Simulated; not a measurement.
# C2H6FY: a spread of methods and bases

How do the results and run time of C2H6FY respond when the settings are drawn wide?

The runs use an electronic-structure code, Gaussian basis; the settings change from run to run.

1 further run of the same task is left out (for a known fault of the program).

## (1) The molecule

The structure was relaxed beforehand with PBE0-D4 in a triple-zeta def2 set. Y takes a core potential in def2 sets; no spin-orbit term is included.

SMILES `[CH3][Y]([CH3])[F]`, 10 atoms, charge 0, spin multiplicity 1.

Atoms are counted from 1 here; the program's logs count them from 0.

Bond lengths: C1–Y2 2.345 Å, C1–H5 1.099 Å, C1–H6 1.100 Å, C1–H7 1.097 Å, Y2–C3 2.344 Å, Y2–F4 1.988 Å, C3–H8 1.097 Å, C3–H9 1.099 Å, C3–H10 1.100 Å. Angles: Y2–C1–H5 109.5°, Y2–C1–H6 112.8°, Y2–C1–H7 115.1°, H5–C1–H6 105.6°, H5–C1–H7 106.3°, H6–C1–H7 106.9°, C1–Y2–C3 109.7°, C1–Y2–F4 114.3°, C3–Y2–F4 114.6°, Y2–C3–H8 114.3°, Y2–C3–H9 109.8°, Y2–C3–H10 113.2°, H8–C3–H9 106.8°, H8–C3–H10 106.4°, H9–C3–H10 105.8°.

## (2) B3LYP5/def2-SVPD

Set apart from the defaults: multiplicity 3, relativity set to scalar.

in.yaml reads:

```yaml
crystal:
  periodic: [false, false, false]
  atoms:
    - {symbol: C, position_ang: [-1.138500, 1.503622, 0.453903]}
    - {symbol: Y, position_ang: [-0.456644, -0.223980, -0.977523]}
    - {symbol: C, position_ang: [1.535307, -1.170814, -0.183100]}
    - {symbol: F, position_ang: [-1.884197, -1.538184, -1.410098]}
    - {symbol: H, position_ang: [-1.088484, 1.157687, 1.496231]}
    - {symbol: H, position_ang: [-0.482050, 2.384337, 0.401825]}
    - {symbol: H, position_ang: [-2.163745, 1.860211, 0.296336]}
    - {symbol: H, position_ang: [1.559884, -2.266425, -0.220598]}
    - {symbol: H, position_ang: [1.690600, -0.884939, 0.866860]}
    - {symbol: H, position_ang: [2.427830, -0.821524, -0.723845]}
basis:
  gaussian: {orbitals: def2-SVPD}
magnetization: {spin_polarized: true, initial_magnetization: 2}
hamiltonian: {xc: {name: B3LYP5}, pseudopotentials: {relativity: scalar}}
```

Started as:

```console
$ dft run in.yaml --threads 4 --pin off --events-out ev --progress --plain --max-ram 10444MiB
```

Standard output:

```text
Functional definition: B3LYP5
  name "B3LYP5"
  cite "Stephens, Devlin, Chabalowski & Frisch, J. Phys. Chem. 98, 11623 (1994) doi:10.1021/j100096a001"
  cite "Becke, Phys. Rev. A 38, 3098 (1988) doi:10.1103/PhysRevA.38.3098"
  cite "Lee, Yang & Parr, Phys. Rev. B 37, 785 (1988) doi:10.1103/PhysRevB.37.785"
  cite "Vosko, Wilk & Nusair, Can. J. Phys. 58, 1200 (1980) doi:10.1139/p80-159"
  parameter a0 = 0.2
  parameter ax = 0.72
  parameter ac = 0.81
  exchange = (1 - a0 - ax)*slater_x + ax*b88_x + a0*exact_x
  correlation = (1 - ac)*vwn5_c + ac*lyp_c
1243 factors; their error is unknown
mean field evaluation 1: about -5915.6809 eV, gradient 4.9e1 eV
mean field evaluation 2: about -5890.0137 eV, gradient 9.8e1 eV
mean field evaluation 4: about -5926.5787 eV, gradient 4.5e0 eV
mean field evaluation 8: about -5926.6588 eV, gradient 2.9e-1 eV
mean field evaluation 16: about -5926.7109 eV, gradient 7.7e-4 eV
mean field -5926.71088779 eV, -217.8026078575 hartree, gradient 3.7e-5 eV, S^2 2.008854; 2 other end points of the search recorded, 0 dependent functions left out
reference -5926.71121791 eV, -217.8026199890 hartree; 20, 18 occupied and 125, 127 virtual orbitals, 1243 factors
Total energy: -5926.71121791 eV, -217.8026199890 hartree
Relativity: scalar
```

Wall time 4.1 s (4 threads of Intel Xeon Platinum 8259CL at 2.50GHz, shared host).

⟨S²⟩ 2.009.

## (3) RPA/def2-TZVP

Set apart from the defaults: multiplicity 3, restricted open-shell orbitals, correlated electrons set to outside_noble_gas, high accuracy, the search for lower states set to light.

Edit in.yaml of step 2 so:

```diff
@@ -14,4 +14,7 @@
 basis:
-  gaussian: {orbitals: def2-SVPD}
-magnetization: {spin_polarized: true, initial_magnetization: 2}
-hamiltonian: {xc: {name: B3LYP5}, pseudopotentials: {relativity: scalar}}
+  gaussian: {orbitals: def2-TZVP}
+magnetization: {spin_polarized: false, initial_magnetization: 2}
+hamiltonian: {xc: {name: HF}}
+correlation: {method: rpa, electrons: outside_noble_gas}
+accuracy: high
+scf: {lower_state_search: light}
```

The command is unchanged.

Standard output, cut to the lines that bear on the results:

```text
Functional definition: HF
  name "HF"
  cite "Fock, Z. Phys. 61, 126 (1930) doi:10.1007/BF01340294"
  parent pbe
[...]
3150 factors; integrals over basis functions are off by at most 5.3e-8 eV
[...]
mean field -5893.69982759 eV, -216.5894737707 hartree, gradient 8.9e-8 eV, S^2 2.000000; 15 other end points of the search recorded, 0 dependent functions left out
[...]
7 core orbitals not correlated, not the lowest: weight in the atoms' cores, before any rotation towards them, 0.809 or more for the frozen orbitals, at most 0.188 for the correlated occupied ones
reference -5893.69982759 eV, -216.5894737707 hartree; 13, 11 occupied and 149, 151 virtual orbitals, 3150 factors
Total energy: -5914.95648351 eV, -217.3706414675 hartree
```

It took 34 s on 4 threads of Intel Xeon Platinum 8259CL at 2.50GHz, shared host; peak memory 1.1 GiB.

## (4) B2PLYP/x2c-TZVPPall

Options: charge +1, multiplicity 2, coordinates scaled by 1.25, the search for lower states set to full.

in.yaml reads:

```yaml
crystal:
  periodic: [false, false, false]
  atoms:
    - {symbol: C, position_ang: [-1.423125, 1.879527, 0.567379]}
    - {symbol: Y, position_ang: [-0.570805, -0.279975, -1.221904]}
    - {symbol: C, position_ang: [1.919134, -1.463518, -0.228875]}
    - {symbol: F, position_ang: [-2.355246, -1.922730, -1.762622]}
    - {symbol: H, position_ang: [-1.360605, 1.447108, 1.870289]}
    - {symbol: H, position_ang: [-0.602563, 2.980421, 0.502281]}
    - {symbol: H, position_ang: [-2.704682, 2.325264, 0.370420]}
    - {symbol: H, position_ang: [1.949855, -2.833031, -0.275748]}
    - {symbol: H, position_ang: [2.113249, -1.106174, 1.083575]}
    - {symbol: H, position_ang: [3.034787, -1.026904, -0.904806]}
basis:
  gaussian: {orbitals: x2c-TZVPPall}
total_charge: 1
magnetization: {spin_polarized: true, initial_magnetization: 1}
hamiltonian: {xc: {name: B2PLYP}}
scf: {lower_state_search: full}
```

Same command.

Standard output, cut to the lines that bear on the results:

```text
Functional definition: B2PLYP
  name "B2PLYP"
  cite "Grimme, J. Chem. Phys. 124, 034108 (2006) doi:10.1063/1.2148954"
  cite "Becke, Phys. Rev. A 38, 3098 (1988) doi:10.1103/PhysRevA.38.3098"
  cite "Lee, Yang & Parr, Phys. Rev. B 37, 785 (1988) doi:10.1103/PhysRevB.37.785"
[...]
1580 factors; integrals over basis functions are off by at most 1.2e-3 eV
[...]
mean field -96968.09655887 eV, -3563.5118212020 hartree, gradient 9.1e-6 eV, S^2 0.892066; 12 other end points of the search recorded, 0 dependent functions left out
17 core orbitals not correlated: weight in the atoms' cores, before any rotation towards them, 1.000 or more for the frozen orbitals, at most 0.000 for the correlated occupied ones
reference -96968.09679655 eV, -3563.5118299364 hartree; 16, 15 occupied and 223, 224 virtual orbitals, 1580 factors
second order -29.20090999 eV of doubles, -0.00000000 eV of singles
Total energy: -96975.98104224 eV, -3563.8015706216 hartree
Relativity: scalar
```

Wall time 91 s (4 threads of Intel Xeon Platinum 8259CL at 2.50GHz, shared host); peak memory 1.3 GiB.

⟨S²⟩ 0.892. The spin excess of 0.14 shows a contaminated determinant.

## (5) r2SCAN/def2-TZVPP

This run has finite nuclei.

in.yaml reads:

```yaml
crystal:
  periodic: [false, false, false]
  atoms:
    - {symbol: C, position_ang: [-1.138500, 1.503622, 0.453903]}
    - {symbol: Y, position_ang: [-0.456644, -0.223980, -0.977523]}
    - {symbol: C, position_ang: [1.535307, -1.170814, -0.183100]}
    - {symbol: F, position_ang: [-1.884197, -1.538184, -1.410098]}
    - {symbol: H, position_ang: [-1.088484, 1.157687, 1.496231]}
    - {symbol: H, position_ang: [-0.482050, 2.384337, 0.401825]}
    - {symbol: H, position_ang: [-2.163745, 1.860211, 0.296336]}
    - {symbol: H, position_ang: [1.559884, -2.266425, -0.220598]}
    - {symbol: H, position_ang: [1.690600, -0.884939, 0.866860]}
    - {symbol: H, position_ang: [2.427830, -0.821524, -0.723845]}
basis:
  gaussian: {orbitals: def2-TZVPP, nuclear_model: gaussian}
hamiltonian: {xc: {name: r2SCAN}}
output: {forces: true}
```

The command is unchanged.

Standard output, cut to the lines that bear on the results:

```text
Functional definition: r2SCAN
  name "r2SCAN"
  cite "Furness, Kaplan, Ning, Perdew & Sun, J. Phys. Chem. Lett. 11, 8208 (2020) doi:10.1021/acs.jpclett.0c02405"
  cite "Furness, Kaplan, Ning, Perdew & Sun, J. Phys. Chem. Lett. 11, 9248 (2020) doi:10.1021/acs.jpclett.0c03077"
  parent r2scan
[...]
1219 factors; their error is unknown
[...]
mean field -5933.66045678 eV, -218.0579998070 hartree, gradient 4.1e-5 eV, S^2 0.000000; 0 other end points of the search recorded, 0 dependent functions left out
[...]
reference -5933.66047708 eV, -218.0580005533 hartree; 19, 19 occupied and 214, 214 virtual orbitals, 1219 factors
Total energy: -5933.66047708 eV, -218.0580005533 hartree
Atom 0 at    -1.138500     1.503622     0.453903 Å, force    -0.013562    -0.028164     0.005915 eV/Å
Atom 1 at    -0.456644    -0.223980    -0.977523 Å, force     0.045145     0.055269    -0.049529 eV/Å
Atom 2 at     1.535307    -1.170814    -0.183100 Å, force    -0.028285    -0.012454     0.018217 eV/Å
Atom 3 at    -1.884197    -1.538184    -1.410098 Å, force    -0.028415    -0.030373     0.012252 eV/Å
Atom 4 at    -1.088484     1.157687     1.496231 Å, force    -0.005181     0.021484    -0.009301 eV/Å
Atom 5 at    -0.482050     2.384337     0.401825 Å, force    -0.011505    -0.006649     0.006505 eV/Å
Atom 6 at    -2.163745     1.860211     0.296336 Å, force     0.016965     0.005723     0.015214 eV/Å
Atom 7 at     1.559884    -2.266425    -0.220598 Å, force     0.019216     0.017526     0.009060 eV/Å
Atom 8 at     1.690600    -0.884939     0.866860 Å, force     0.013606    -0.013560    -0.016558 eV/Å
Atom 9 at     2.427830    -0.821524    -0.723845 Å, force    -0.007983    -0.008801     0.008226 eV/Å
Dipole moment:     0.290685     0.434925    -0.627015 e Å
```

Wall time 3.9 s (4 threads of Intel Xeon Platinum 8259CL at 2.50GHz, shared host).

Largest force 0.087 eV/Å, dipole 3.92 D.

## (6) LC-wPBE/ANO-RCC-VTZP

Options: unrestricted orbitals.

Edit in.yaml of step 5 so:

```diff
@@ -14,4 +14,4 @@
 basis:
-  gaussian: {orbitals: def2-TZVPP, nuclear_model: gaussian}
-hamiltonian: {xc: {name: r2SCAN}}
-output: {forces: true}
+  gaussian: {orbitals: ANO-RCC-VTZP}
+magnetization: {spin_polarized: true, initial_magnetization: 0}
+hamiltonian: {xc: {name: LC-wPBE}}
```

Same command.

Standard output, cut to the lines that bear on the results:

```text
Functional definition: LC-wPBE
  name "LC-wPBE"
  cite "Vydrov & Scuseria, J. Chem. Phys. 125, 234109 (2006) doi:10.1063/1.2409292"
  cite "Heyd & Scuseria, J. Chem. Phys. 120, 7274 (2004) doi:10.1063/1.1668634"
  cite "Ernzerhof & Perdew, J. Chem. Phys. 109, 3313 (1998) doi:10.1063/1.476928"
  cite "Perdew, Burke & Ernzerhof, Phys. Rev. Lett. 77, 3865 (1996) doi:10.1103/PhysRevLett.77.3865"
  parent pbe
[...]
1578 factors; their error is unknown
570 factors; integrals over basis functions are off by at most 1.7e-5 eV
[...]
mean field -96993.86876256 eV, -3564.4589322185 hartree, gradient 8.0e-5 eV, S^2 0.000000; 0 other end points of the search recorded, 0 dependent functions left out
reference -96993.86876257 eV, -3564.4589322190 hartree; 33, 33 occupied and 209, 209 virtual orbitals, 1578 factors
Total energy: -96993.86876257 eV, -3564.4589322190 hartree
Relativity: scalar
```

Run time: 14 s. Hardware: 4 threads of Intel Xeon Platinum 8259CL at 2.50GHz, shared host; peak memory 0.88 GiB.

⟨S²⟩ 0.000.

## (7) The runs in one table

| level | charge | multiplicity | geometry | functions | energy (eV) | time |
| --- | --- | --- | --- | --- | --- | --- |
| B3LYP5/def2-SVPD | 0 | 3 | relaxed | 145 | -5926.711 | 4.1 s |
| RPA/def2-TZVP | 0 | 3 | relaxed | 169 | -5914.956 | 34 s |
| B2PLYP/x2c-TZVPPall | 1 | 2 | scaled | 256 | -96975.981 | 91 s |
| r2SCAN/def2-TZVPP | 0 | 1 | relaxed | 233 | -5933.660 | 3.9 s |
| LC-wPBE/ANO-RCC-VTZP | 0 | 1 | relaxed | 242 | -96993.869 | 14 s |

## (8) Outcome

```
                                         quantity                      value
                                             runs                          5
                                         quickest   r2SCAN/def2-TZVPP, 3.9 s
                                          slowest  B2PLYP/x2c-TZVPPall, 91 s
spread of total energies, same state and geometry                 91060.2 eV
```

Run time spans a factor of 23, from r2SCAN/def2-TZVPP to B2PLYP/x2c-TZVPPall. The jobs differ in tasks and options as well as level. Total energies at one charge and spin differ by 91060 eV between levels, so only differences within one level mean anything. Some of these runs are scalar-relativistic and others not, which shifts the totals of all-electron atoms past neon by eV; core potentials, where a basis has them, take the core out of the total altogether. At the PBE0-D4/def2-TZVP geometry and in the same state, runs without warnings or point charges leave forces up to 0.09 eV/Å (r2SCAN/def2-TZVPP).
